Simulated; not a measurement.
**AlInSb2: Mg on a Al site**

Aim: put Mg on a Al site into a supercell of AlInSb2 (P-4m2 host), relax it, and see where its spin, its levels and any extra charge sit.

Program: an electronic-structure code. Level of theory: DFT PBE, scalar-relativistic, plane waves, PAW. These are calculated values, not measurements.

### 1 The system as given

Symmetry: P-4m2, No. 115, tetragonal system. Conventional cell: a = 4.506 Å, b = 4.506 Å, c = 6.349 Å, α = 90.00°, β = 90.00°, γ = 90.00°. Al (site symmetry -4m2) is surrounded by 4 Sb at 2.70 Å. In (site symmetry -4m2) is surrounded by 4 Sb at 2.82 Å. Around Sb (site symmetry 2mm) lie 2 Al at 2.70 Å and 2 In at 2.82 Å.

Structure file:

```cif
data_structure
_symmetry_space_group_name_H-M 'P-4m2'
_symmetry_Int_Tables_number 115
_cell_length_a 4.5062
_cell_length_b 4.5062
_cell_length_c 6.3488
_cell_angle_alpha 90.000
_cell_angle_beta 90.000
_cell_angle_gamma 90.000
_cell_volume 128.92
loop_
_atom_site_label
_atom_site_type_symbol
_atom_site_symmetry_multiplicity
_atom_site_Wyckoff_symbol
_atom_site_fract_x
_atom_site_fract_y
_atom_site_fract_z
_atom_site_occupancy
Al1 Al 1 a 0.00000 0.00000 0.00000 1
In1 In 1 c 0.50000 0.50000 0.50000 1
Sb1 Sb 2 g 0.00000 0.50000 0.76664 1
```

The runs take a perfect supercell of 64 atoms; the defect goes to fractional position (0.000, 0.000, 0.000).

### 2 The perfect supercell

input.yaml reads:

```yaml
crystal:
  lattice:
    - [-9.012331, -9.012331, 0.0]
    - [9.012331, -9.012331, 0.0]
    - [0.0, 9.012331, 12.697646]
  atoms:
    - { symbol: Al, position: [0.0, 0.0, 0.0] }
    - { symbol: Al, position: [0.0, 0.0, 0.5] }
    - { symbol: Al, position: [0.0, 0.5, 0.5] }
    - { symbol: Al, position: [0.5, 0.0, 0.0] }
    - { symbol: Al, position: [0.75, 0.25, 0.5] }
    - { symbol: Al, position: [0.0, 0.5, 0.0] }
    - { symbol: Al, position: [0.5, 0.0, 0.5] }
    - { symbol: Al, position: [0.75, 0.25, 0.0] }
    - { symbol: Al, position: [0.5, 0.5, 0.5] }
    - { symbol: Al, position: [0.75, 0.75, 0.0] }
    - { symbol: Al, position: [0.25, 0.25, 0.5] }
    - { symbol: Al, position: [0.5, 0.5, 0.0] }
    - { symbol: Al, position: [0.75, 0.75, 0.5] }
    - { symbol: Al, position: [0.25, 0.25, 0.0] }
    - { symbol: Al, position: [0.25, 0.75, 0.0] }
    - { symbol: Al, position: [0.25, 0.75, 0.5] }
    - { symbol: In, position: [0.875, 0.125, 0.25] }
    - { symbol: In, position: [0.875, 0.125, 0.75] }
    - { symbol: In, position: [0.875, 0.625, 0.75] }
    - { symbol: In, position: [0.375, 0.125, 0.25] }
    - { symbol: In, position: [0.625, 0.375, 0.75] }
    - { symbol: In, position: [0.875, 0.625, 0.25] }
    - { symbol: In, position: [0.375, 0.125, 0.75] }
    - { symbol: In, position: [0.625, 0.375, 0.25] }
    - { symbol: In, position: [0.375, 0.625, 0.75] }
    - { symbol: In, position: [0.625, 0.875, 0.25] }
    - { symbol: In, position: [0.125, 0.375, 0.75] }
    - { symbol: In, position: [0.375, 0.625, 0.25] }
    - { symbol: In, position: [0.625, 0.875, 0.75] }
    - { symbol: In, position: [0.125, 0.375, 0.25] }
    - { symbol: In, position: [0.125, 0.875, 0.25] }
    - { symbol: In, position: [0.125, 0.875, 0.75] }
    - { symbol: Sb, position: [0.933341, 0.433341, 0.616682] }
    - { symbol: Sb, position: [0.683341, 0.183341, 0.616682] }
    - { symbol: Sb, position: [0.933341, 0.433341, 0.116682] }
    - { symbol: Sb, position: [0.683341, 0.183341, 0.116682] }
    - { symbol: Sb, position: [0.933341, 0.933341, 0.116682] }
    - { symbol: Sb, position: [0.433341, 0.433341, 0.616682] }
    - { symbol: Sb, position: [0.683341, 0.683341, 0.116682] }
    - { symbol: Sb, position: [0.933341, 0.933341, 0.616682] }
    - { symbol: Sb, position: [0.183341, 0.183341, 0.616682] }
    - { symbol: Sb, position: [0.433341, 0.433341, 0.116682] }
    - { symbol: Sb, position: [0.683341, 0.683341, 0.616682] }
    - { symbol: Sb, position: [0.183341, 0.183341, 0.116682] }
    - { symbol: Sb, position: [0.433341, 0.933341, 0.116682] }
    - { symbol: Sb, position: [0.183341, 0.683341, 0.116682] }
    - { symbol: Sb, position: [0.433341, 0.933341, 0.616682] }
    - { symbol: Sb, position: [0.183341, 0.683341, 0.616682] }
    - { symbol: Sb, position: [0.816659, 0.066659, 0.383318] }
    - { symbol: Sb, position: [0.816659, 0.066659, 0.883318] }
    - { symbol: Sb, position: [0.566659, 0.316659, 0.383318] }
    - { symbol: Sb, position: [0.816659, 0.566659, 0.883318] }
    - { symbol: Sb, position: [0.316659, 0.066659, 0.383318] }
    - { symbol: Sb, position: [0.566659, 0.316659, 0.883318] }
    - { symbol: Sb, position: [0.816659, 0.566659, 0.383318] }
    - { symbol: Sb, position: [0.316659, 0.066659, 0.883318] }
    - { symbol: Sb, position: [0.566659, 0.816659, 0.883318] }
    - { symbol: Sb, position: [0.066659, 0.316659, 0.383318] }
    - { symbol: Sb, position: [0.316659, 0.566659, 0.883318] }
    - { symbol: Sb, position: [0.566659, 0.816659, 0.383318] }
    - { symbol: Sb, position: [0.066659, 0.316659, 0.883318] }
    - { symbol: Sb, position: [0.316659, 0.566659, 0.383318] }
    - { symbol: Sb, position: [0.066659, 0.816659, 0.883318] }
    - { symbol: Sb, position: [0.066659, 0.816659, 0.383318] }
basis:
  ecutwfc: 420
  fft_grid_basis: typed
kpoints:
  mp_grid: { grid: [1, 1, 1] }
hamiltonian:
  xc: pbe
  pseudopotentials: { kind: paw }
scf:
  occupations: { method: gaussian, width: 0.05 }
output:
  forces: true
  stress: false
  eigenvalues: true
  bader: false
  write_density: true
  volumetric_format: npy
```

Command:

```bash
> dft run input.yaml --threads 8 --pin off --max-ram 16384MiB --backend cpu --events-out ev --progress --plain --runs-dir out
```

The log of the run (excerpt; [...] marks lines left out):

```text
Warning: RAYON_NUM_THREADS=8 ignored (pool sized by the plan → 8); use --threads N
[...]
Pseudopotentials: kind: paw
Pseudopotential: Al, paw, valence charge 3, recommended cutoff 420 eV (normal), Al.paw
Pseudopotential: In, paw, valence charge 13, recommended cutoff 420 eV (normal), In.paw
Pseudopotential: Sb, paw, valence charge 15, recommended cutoff 420 eV (normal), Sb.paw
Functional definition: PBE
[...]
Crystal: 64 atoms, lattice volume = 2062.659 Å³
Basis set: ecut = 420 eV, 40335 PW (Γ), exchange–correlation on 180×180×216 points (8 copies of the dense FFT grid, shifted against one another)
Bands: 442, of which v1, the nominal top of the filled ones, is band 368 counted from 1 (367 counted from 0)
[...]
SCF iter   8: F=-305674.796917 eV  HF=-305674.796917 eV  |F-HF|=2.70e-8  |Δ(HF+E_count)|=   4.09e-7  Δρ=7.41e-7  dr2=2.01e-8  ethr=1.36e-11  ⟨swp⟩=11.0  Hψ=1848  notcnv=0
[...]
SCF converged after 8 iterations
Free energy (F): -305674.796917 eV
[...]
E sigma→0 (E₀):  -305674.796917 eV
Fermi energy:    6.827723 eV
[...]
--- Forces (eV/Å), atoms counted from 1 ---
  atom   1  Al     0.00000000    -0.00000000    -0.00000000
  atom   2  Al     0.00000000    -0.00000000    -0.00000000
  atom   3  Al     0.00000000    -0.00000000    -0.00000000
  atom   4  Al     0.00000000    -0.00000000     0.00000000
  atom   5  Al     0.00000000     0.00000000    -0.00000000
  atom   6  Al     0.00000000     0.00000000    -0.00000000
  atom   7  Al    -0.00000000    -0.00000000     0.00000000
  atom   8  Al     0.00000000     0.00000000    -0.00000000
[...]
--- Band table (eV) ---
[...]
```

Run time: 8.2 s. Hardware: 8 threads of Intel Xeon 6975P-C (Granite Rapids), shared host; peak memory 2.8 GiB.

### 3 Relaxing the defect cell


Changes to input.yaml since step 2:

```diff
@@ -6,3 +6,3 @@
   atoms:
-    - { symbol: Al, position: [0.0, 0.0, 0.0] }
+    - { symbol: Mg, position: [-0.0015268309, -0.0015864193, -0.0051867323], spin: 0.5 }
     - { symbol: Al, position: [0.0, 0.0, 0.5] }
@@ -42,3 +42,3 @@
     - { symbol: Sb, position: [0.683341, 0.183341, 0.116682] }
-    - { symbol: Sb, position: [0.933341, 0.933341, 0.116682] }
+    - { symbol: Sb, position: [0.9318165115, 0.9316658934, 0.1144684929], spin: 0.5 }
     - { symbol: Sb, position: [0.433341, 0.433341, 0.616682] }
@@ -49,3 +49,3 @@
     - { symbol: Sb, position: [0.683341, 0.683341, 0.616682] }
-    - { symbol: Sb, position: [0.183341, 0.183341, 0.116682] }
+    - { symbol: Sb, position: [0.1844834728, 0.1865334403, 0.1211327972], spin: 0.5 }
     - { symbol: Sb, position: [0.433341, 0.933341, 0.116682] }
@@ -55,3 +55,3 @@
     - { symbol: Sb, position: [0.816659, 0.066659, 0.383318] }
-    - { symbol: Sb, position: [0.816659, 0.066659, 0.883318] }
+    - { symbol: Sb, position: [0.8193472067, 0.0623396104, 0.8802105111], spin: 0.5 }
     - { symbol: Sb, position: [0.566659, 0.316659, 0.383318] }
@@ -68,4 +68,6 @@
     - { symbol: Sb, position: [0.316659, 0.566659, 0.383318] }
-    - { symbol: Sb, position: [0.066659, 0.816659, 0.883318] }
+    - { symbol: Sb, position: [0.0654981034, 0.8115492188, 0.8821853121], spin: 0.5 }
     - { symbol: Sb, position: [0.066659, 0.816659, 0.383318] }
+magnetization:
+  spin_polarized: true
 basis:
@@ -83,5 +85,10 @@
   stress: false
-  eigenvalues: true
+  eigenvalues: false
   bader: false
-  write_density: true
+  write_density: false
   volumetric_format: npy
+  populations: true
+relax:
+  adjacent_minimum: "off"
+  max_steps: 30
+  f_tol: 0.05
```

Command:

```bash
> dft run input.yaml --threads 8 --pin off --max-ram 16384MiB --backend cpu --events-out ev --progress --plain --runs-dir out
```

The log of the run:

```text
settings of this run that can trade accuracy for cost: output.eigenvalues: false. Do not mix this run's numbers with those of runs without the same settings; the input reference describes each key
Warning: RAYON_NUM_THREADS=8 ignored (pool sized by the plan → 8); use --threads N
Engine: dft, x86_64-unknown-linux-gnu
[... 1 set-up line as earlier in the session ...]
Pseudopotential: Mg, paw, valence charge 10, recommended cutoff 420 eV (normal), Mg.paw
[... 4 set-up lines as earlier in the session ...]
  parameter kappa = 0.804
  parameter beta = 0.06672455060314922
  exchange = pbe_x(kappa = kappa, mu = beta*pi^2/3)
  correlation = pbe_c(beta = beta)
Crystal: 64 atoms, lattice volume = 2062.659 Å³
Basis set: ecut = 420 eV, 40335 PW (Γ), exchange–correlation on 180×180×216 points (8 copies of the dense FFT grid, shifted against one another)
Bands: 448, of which v1, the nominal top of the filled ones, is band 372 counted from 1 (371 counted from 0)
Symmetry: 1 space group operations
Space group: P1 (ITA 1), of the structure as read, at distance tolerance 1.3e-4 Å
Magnetic group: BNS 1.1 (UNI 1), of the structure as read, at distance tolerance 1.3e-4 Å
k-points: 1
Non-local potential: Mg, projectors of the file, l = 0: 3, l = 1: 2, l = 2: 1
Non-local potential: Al, projectors of the file, l = 0: 2, l = 1: 2, l = 2: 1
Non-local potential: In, projectors of the file, l = 0: 2, l = 1: 2, l = 2: 2, l = 3: 2
Non-local potential: Sb, projectors of the file, l = 0: 2, l = 1: 2, l = 2: 2, l = 3: 2
PAW form: soft (Blöchl's): semilocal exchange-correlation on the pseudo side does not see the compensation charge
PAW one-centre angular grid: Mg, 110 points (default); XC on 64 Gauss nodes
PAW one-centre angular grid: Al, 110 points (default); XC on 64 Gauss nodes
PAW one-centre angular grid: In, 590 points (default); XC on 64 Gauss nodes
PAW one-centre angular grid: Sb, 590 points (default); XC on 64 Gauss nodes
Initial density: superposition of atomic densities (chi_scale 0.1, normalization cell, long waves kept (reshape's long-wave potential 0.13 eV rms))
Starting moments: Σ|m| = 2.5 μB on 5 of 64 sites
Initial wavefunctions: pseudopotential atomic-orbital guess
Functional: x = pbe(κ = 0.804, μ = 0.2195149727645171), c = pbe(β = 0.06672455060314922)
iter 1 solved again at ethr=2.85e-3 eV; its pass at ethr=3.10e-3 eV (dr2=2.12e1 eV) is discarded
SCF iter   1: F=—  HF=-307064.297282 eV  |F-HF|=—  |Δ(HF+E_count)|=         —  Δρ=1.60e-2 (↑1.44e-2 ↓1.60e-2)  dr2=2.12e1  dr2_m=1.29e0  M=0.258 μB ∫|m|=0.369 μB  β_m=0.30  ethr=2.85e-3  ⟨swp⟩=1.0  Hψ=4804  notcnv=0
preconditioner: auto → Resta (q_TF=auto, 2.301 Å⁻¹)  ε∞=3.3  [insulator: Δε(μ)=0.548 eV  Ē_g=10.972 eV  σ=0.050 eV  W_gap=0.68  n_scr=436 (ndim 8)  ℏωp=16.7 eV  f_vac=0.000  D(μ)=35.20/eV (n_scr^D=186)  ε∞_Penn≈3.3]
spin=Collinear: Resta preconditioning applied to the charge; magnetization (m = ρ↑ − ρ↓) channel mixes plain (no charge-response kernel on spin).
SCF iter   2: F=—  HF=-307062.064453 eV  |F-HF|=—  |Δ(HF+E_count)|=    2.23e0  Δρ=1.16e-2 (↑1.08e-2 ↓1.16e-2)  dr2=9.50e0  dr2_m=6.39e-1  M=0.266 μB ∫|m|=0.352 μB  β_m=0.30  ethr=2.85e-3  ⟨swp⟩=4.0  Hψ=2165  notcnv=0  defer=11
SCF iter   3: F=—  HF=-307060.896615 eV  |F-HF|=—  |Δ(HF+E_count)|=    1.17e0  Δρ=5.51e-3 (↑5.51e-3 ↓5.39e-3)  dr2=1.49e0  dr2_m=3.18e-1  M=0.279 μB ∫|m|=0.344 μB  β_m=0.30  ethr=1.28e-3  ⟨swp⟩=3.0  Hψ=978  notcnv=0  defer=18
SCF iter   4: F=—  HF=-307060.854971 eV  |F-HF|=—  |Δ(HF+E_count)|=   4.16e-2  Δρ=3.16e-3 (↑2.98e-3 ↓3.16e-3)  dr2=1.73e-1  dr2_m=1.59e-1  M=0.215 μB ∫|m|=0.275 μB  β_m=0.30  ethr=2.01e-4  ⟨swp⟩=3.0  Hψ=1644  notcnv=0  defer=140
[... 152 lines left out ...]
    - { symbol: Sb, position: [0.18217208024444145, 0.1819392689464118, 0.6146409563762091] }
    - { symbol: Sb, position: [0.4349631613542972, 0.4348664178353719, 0.11648444292274539] }
    - { symbol: Sb, position: [0.6842595687792816, 0.6843092560003552, 0.6179220175093241] }
    - { symbol: Sb, position: [0.18880435475079393, 0.18879641973882133, 0.11797906902879157] }
    - { symbol: Sb, position: [0.43241343636324175, 0.9328148700636242, 0.11574398545875013] }
    - { symbol: Sb, position: [0.18284577571442448, 0.6831830214554188, 0.11566832003959754] }
    - { symbol: Sb, position: [0.4309968838075388, 0.9333043726912454, 0.6147453935667275] }
    - { symbol: Sb, position: [0.18362597450969473, 0.6814193214762652, 0.6145790988178269] }
    - { symbol: Sb, position: [0.816355858648548, 0.06637933387175973, 0.38524980718676194] }
    - { symbol: Sb, position: [0.8113124148879449, 0.07062615585794435, 0.8817822780088856] }
    - { symbol: Sb, position: [0.5693138173850545, 0.3186460507920812, 0.3851501320538021] }
    - { symbol: Sb, position: [0.8170517401835757, 0.5672657080593241, 0.884248725787658] }
    - { symbol: Sb, position: [0.3156062625767644, 0.06628088963296891, 0.381943209983109] }
    - { symbol: Sb, position: [0.5652407173994386, 0.31784197062160585, 0.8832869646713759] }
    - { symbol: Sb, position: [0.8178377434098213, 0.5671576205324543, 0.38516492900882754] }
    - { symbol: Sb, position: [0.3168538144920762, 0.0669897498700805, 0.8844610935575353] }
    - { symbol: Sb, position: [0.5675512862760544, 0.816893518002171, 0.8843174352717145] }
    - { symbol: Sb, position: [0.06627324160975173, 0.31543884548401036, 0.381825618294861] }
    - { symbol: Sb, position: [0.31798782759141614, 0.5651223732061035, 0.8831209159180095] }
    - { symbol: Sb, position: [0.5673880109358962, 0.8178857685131251, 0.38529354407375765] }
    - { symbol: Sb, position: [0.0673913729029072, 0.3167830454029342, 0.8844105980479939] }
    - { symbol: Sb, position: [0.318730570067769, 0.5690686087057413, 0.38521973427887046] }
    - { symbol: Sb, position: [0.07077802998720822, 0.810811558097521, 0.8820237275936209] }
    - { symbol: Sb, position: [0.06657724154496247, 0.8159040026378321, 0.38506541719526477] }
--- Löwdin populations: 64 sites ---
  site symbol       q [e]    m [muB]
     0     Mg      8.6847     0.0000
     1     Al      2.9434     0.0000
     2     Al      2.9434    -0.0000
     3     Al      2.9450     0.0000
     4     Al      2.9519    -0.0000
     5     Al      2.9450     0.0000
     6     Al      2.9433     0.0000
     7     Al      2.9445     0.0000
     8     Al      2.9433     0.0000
     9     Al      2.9448    -0.0000
    10     Al      2.9447     0.0000
    11     Al      2.9608     0.0000
    12     Al      2.9447    -0.0000
    13     Al      2.9448    -0.0000
    14     Al      2.9447     0.0000
    15     Al      2.9520     0.0000
    16     In     13.0261    -0.0000
    17     In     13.0263     0.0000
    18     In     13.0262     0.0000
    19     In     13.0263    -0.0000
    20     In     13.0248     0.0000
    21     In     13.0248     0.0000
    22     In     13.0248     0.0000
    23     In     13.0248     0.0000
    24     In     13.0248     0.0000
    25     In     13.0248     0.0000
    26     In     13.0249     0.0000
    27     In     13.0247     0.0000
    28     In     13.0262     0.0000
    29     In     13.0262     0.0000
    30     In     13.0262    -0.0000
    31     In     13.0262     0.0000
    32     Sb     14.9620    -0.0000
    33     Sb     14.9621    -0.0000
    34     Sb     14.9615    -0.0000
    35     Sb     14.9613    -0.0000
    36     Sb     15.2934    -0.0000
    37     Sb     14.9606    -0.0000
    38     Sb     14.9561    -0.0000
    39     Sb     14.9635    -0.0000
    40     Sb     14.9607    -0.0000
    41     Sb     14.9562    -0.0000
    42     Sb     14.9635    -0.0000
    43     Sb     15.2940    -0.0000
    44     Sb     14.9614    -0.0000
    45     Sb     14.9615    -0.0000
    46     Sb     14.9620    -0.0000
    47     Sb     14.9620    -0.0000
    48     Sb     14.9619    -0.0000
    49     Sb     15.2945    -0.0000
    50     Sb     14.9621    -0.0000
    51     Sb     14.9616    -0.0000
    52     Sb     14.9634    -0.0000
    53     Sb     14.9561    -0.0000
    54     Sb     14.9607    -0.0000
    55     Sb     14.9614    -0.0000
    56     Sb     14.9612    -0.0000
    57     Sb     14.9634    -0.0000
    58     Sb     14.9562    -0.0000
    59     Sb     14.9608    -0.0000
    60     Sb     14.9612    -0.0000
    61     Sb     14.9619    -0.0000
    62     Sb     15.2944    -0.0000
    63     Sb     14.9620    -0.0000
  spilling = 0.002189 (of n_electrons = 743.000000)
settings of this run that can trade accuracy for cost: output.eigenvalues: false. Do not mix this run's numbers with those of runs without the same settings; the input reference describes each key
```

It took 50 s on 8 threads of Intel Xeon 6975P-C (Granite Rapids), shared host; peak memory 4.8 GiB.

| step | energy from step 1 (eV) | largest force component (eV/Å) |
| --- | --- | --- |
| 1 | 0.000 | 1.204 |
| 2 | -0.112 | 0.771 |
| 3 | -0.212 | 0.030 |
| 4 | -0.212 | 0.030 |

(Continued in part 2 of 3.)
